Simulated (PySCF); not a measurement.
# O3Si3: levels of theory, part 4 of 4

The task, for O3Si3: compare levels of theory; the runs are relaxation and vibrations and intensities.

PySCF 2.14.0; relaxation, pbe, def2-tzvp, and further levels as typed in the inputs. The steps go on from the part before.

**5. Vibrations and intensities: vibrations and intensities, b3lyp, def2-tzvp**

It takes the final geometry of step 4.

run.py reads:

```python
from pyscf import gto, dft
from pyscf.hessian import thermo
import numpy as np
mol = gto.M(atom="mol.xyz", basis="def2-tzvp", charge=1, spin=1, verbose=4)
mf = dft.UKS(mol, xc="b3lyp").density_fit().run(conv_tol=1e-9)
for i in range(6):  # look for a lower solution of the same spin
    mo, _, ok, _ = mf.stability(return_status=True)
    if ok: break
    mf.kernel(mf.make_rdm1(mo, mf.mo_occ))
print(f"converged SCF energy = {mf.e_tot:.10f}, stable: {ok}")
mol.verbose = 0; x = mol.atom_coords(); n = x.size; h = np.zeros((n, n + 3))
def point(d):  # for finite differences of the forces
    m = mol.set_geom_(x + d.reshape(-1, 3), unit="Bohr", inplace=False); s = dft.UKS(m, xc="b3lyp").density_fit()
    s.grids.level = 4
    s.run(mf.make_rdm1(), conv_tol=1e-10); g = s.nuc_grad_method(); g.grid_response = True
    return np.append(g.kernel(), s.dip_moment(unit="AU", verbose=0))
for k in range(n): d = np.zeros(n); d[k] = 0.01; h[k] = (point(d) - point(-d)) / 0.02
H = (h[:, :n] + h[:, :n].T) / 2
f = thermo.harmonic_analysis(mol, H.reshape(mol.natm, 3, mol.natm, 3).transpose(0, 2, 1, 3))
print("harmonic vibrations: frequency (1/cm), infrared intensity (km/mol)")
for w, q in zip(f["freq_wavenumber"], f["norm_mode"]): t = q.ravel() @ h[:, n:]; print(f"  {w.real - w.imag:9.2f} {974.88 * t @ t:9.2f}")
```

Run with:

```console
> python run.py
```

Log:

```text
[INPUT] num. atoms = 6
[INPUT] num. electrons = 65
[INPUT] charge = 1
[INPUT] spin (= nelec alpha-beta = 2S) = 1
[INPUT] symmetry False subgroup None
[INPUT] Mole.unit = angstrom
[INPUT] Symbol           X                Y                Z      unit          X                Y                Z       unit  Magmom
[INPUT]  1 Si     1.670605330000   0.002545800000   0.020451170000 AA    3.156986535939   0.004810864768   0.038647110227 Bohr   0.0
[INPUT]  2 O      0.799871770000   1.349337050000   0.022296570000 AA    1.511538580071   2.549877474229   0.042134410817 Bohr   0.0
[INPUT]  3 Si    -0.935297050000   1.593870520000   0.006360730000 AA   -1.767455269614   3.011978760818   0.012020037652 Bohr   0.0
[INPUT]  4 O     -1.384463730000  -0.002104350000  -0.017241620000 AA   -2.616257279094  -0.003976645170  -0.032581939744 Bohr   0.0
[INPUT]  5 Si    -0.929873860000  -1.596314300000  -0.015798410000 AA   -1.757206925792  -3.016596835727  -0.029854668104 Bohr   0.0
[INPUT]  6 O      0.804392760000  -1.347151920000   0.003553420000 AA    1.520082012983  -2.545748176982   0.006714990606 Bohr   0.0

nuclear repulsion = 406.5218446065
number of shells = 72
number of NR pGTOs = 327
number of NR cGTOs = 204
basis = def2-tzvp
ecp = {}

******** <class 'pyscf.df.df_jk.DFUKS'> ********
method = DFUKS
initial guess = minao
damping factor = 0
level_shift factor = 0
DIIS = <class 'pyscf.scf.diis.CDIIS'>
diis_start_cycle = 1
diis_space = 8
diis_damp = 0
SCF conv_tol = 1e-09
SCF conv_tol_grad = None
SCF max_cycles = 50
direct_scf = False
number electrons alpha = 33  beta = 32
XC library pyscf.dft.libxc version 7.0.0
    S. Lehtola, C. Steigemann, M. J.T. Oliveira, and M. A.L. Marques.,  SoftwareX 7, 1–5 (2018)
XC functionals = b3lyp
    P. J. Stephens, F. J. Devlin, C. F. Chabalowski, and M. J. Frisch.,  J. Phys. Chem. 98, 11623 (1994)
radial grids:
    Treutler-Ahlrichs [JCP 102, 346 (1995); DOI:10.1063/1.469408] (M4) radial grids

becke partition: Becke, JCP 88, 2547 (1988); DOI:10.1063/1.454033
pruning grids: <function nwchem_prune at 0x7e7284589c60>
grids dens level: 3
symmetrized grids: False
atomic radii adjust function: <function treutler_atomic_radii_adjust at 0x7e728458a980>
small_rho_cutoff = 0
Set gradient conv threshold to 3.16228e-05
tot grids = 99792
******** <class 'pyscf.df.df.DF'> ********
auxbasis = def2-tzvp-jkfit
init E= -1095.15238377929
[... the frontier-level lines of each cycle are left out ...]


cycle= 1 E= -1093.86647670826  delta_E= 1.29  |g|= 0.994  |ddm|= 1.75
cycle= 2 E= -1092.33139105949  delta_E= 1.54  |g|= 2.11  |ddm|= 1.59
cycle= 3 E= -1094.17945243922  delta_E= -1.85  |g|= 0.265  |ddm|= 1.23
cycle= 4 E= -1094.20306806764  delta_E= -0.0236  |g|= 0.181  |ddm|= 0.358
cycle= 5 E= -1094.21483869735  delta_E= -0.0118  |g|= 0.0478  |ddm|= 0.113
cycle= 6 E= -1094.21573994946  delta_E= -0.000901  |g|= 0.0124  |ddm|= 0.0554
cycle= 7 E= -1094.21582580465  delta_E= -8.59e-05  |g|= 0.0032  |ddm|= 0.0206
cycle= 8 E= -1094.21583488039  delta_E= -9.08e-06  |g|= 0.00119  |ddm|= 0.00727
cycle= 9 E= -1094.21583605711  delta_E= -1.18e-06  |g|= 0.000316  |ddm|= 0.00179
cycle= 10 E= -1094.21583612535  delta_E= -6.82e-08  |g|= 0.000221  |ddm|= 0.000515
cycle= 11 E= -1094.21583614171  delta_E= -1.64e-08  |g|= 0.000126  |ddm|= 0.000196
cycle= 12 E= -1094.21583614877  delta_E= -7.06e-09  |g|= 1.59e-05  |ddm|= 0.000102
cycle= 13 E= -1094.21583614909  delta_E= -3.21e-10  |g|= 9.81e-06  |ddm|= 3.91e-05
Extra cycle  E= -1094.21583614904  delta_E= 5.05e-11  |g|= 1.67e-05  |ddm|= 3.12e-05
converged SCF energy = -1094.21583614904  <S^2> = 0.75414349  2S+1 = 2.0041392
uhf_internal: lowest eigs of H = [0.07551493 0.13103299 0.14931568]
<class 'pyscf.df.df_jk.DFUKS'> wavefunction is stable in the internal stability analysis
converged SCF energy = -1094.2158361490, stable: True
harmonic vibrations: frequency (1/cm), infrared intensity (km/mol)
     129.84      0.07
     142.14      0.00
     239.65     19.33
     252.97      0.01
     287.11     12.15
     489.69     15.78
     529.81      3.99
     545.02     33.66
     601.19     60.91
     833.67     17.19
     849.09      8.19
     922.06      7.94
```

It took 20 min on 2 threads of Intel Xeon Platinum 8488C (Sapphire Rapids), shared host.

Harmonic frequencies from the force constants, with isotope-averaged masses (PySCF's default) and rigid motions projected out (i: imaginary):

| mode | cm⁻¹ | IR (km/mol) |
| --- | --- | --- |
| 1 | 130 | 0.1 |
| 2 | 142 | 0.0 |
| 3 | 240 | 19.3 |
| 4 | 253 | 0.0 |
| 5 | 287 | 12.2 |
| 6 | 490 | 15.8 |
| 7 | 530 | 4.0 |
| 8 | 545 | 33.7 |
| 9 | 601 | 60.9 |
| 10 | 834 | 17.2 |
| 11 | 849 | 8.2 |
| 12 | 922 | 7.9 |

**6. The runs side by side**

This closing draws on all 4 parts.

| quantity | value |
| --- | --- |
| harmonic frequencies (step 3) | 103 to 861 cm⁻¹ |
| zero-point energy (step 3) | 0.337 eV |
| harmonic frequencies (step 5) | 130 to 922 cm⁻¹ |
| zero-point energy (step 5) | 0.361 eV |

**Reading.** In step 3 all modes are real: a minimum. In step 5 all modes are real: a minimum.
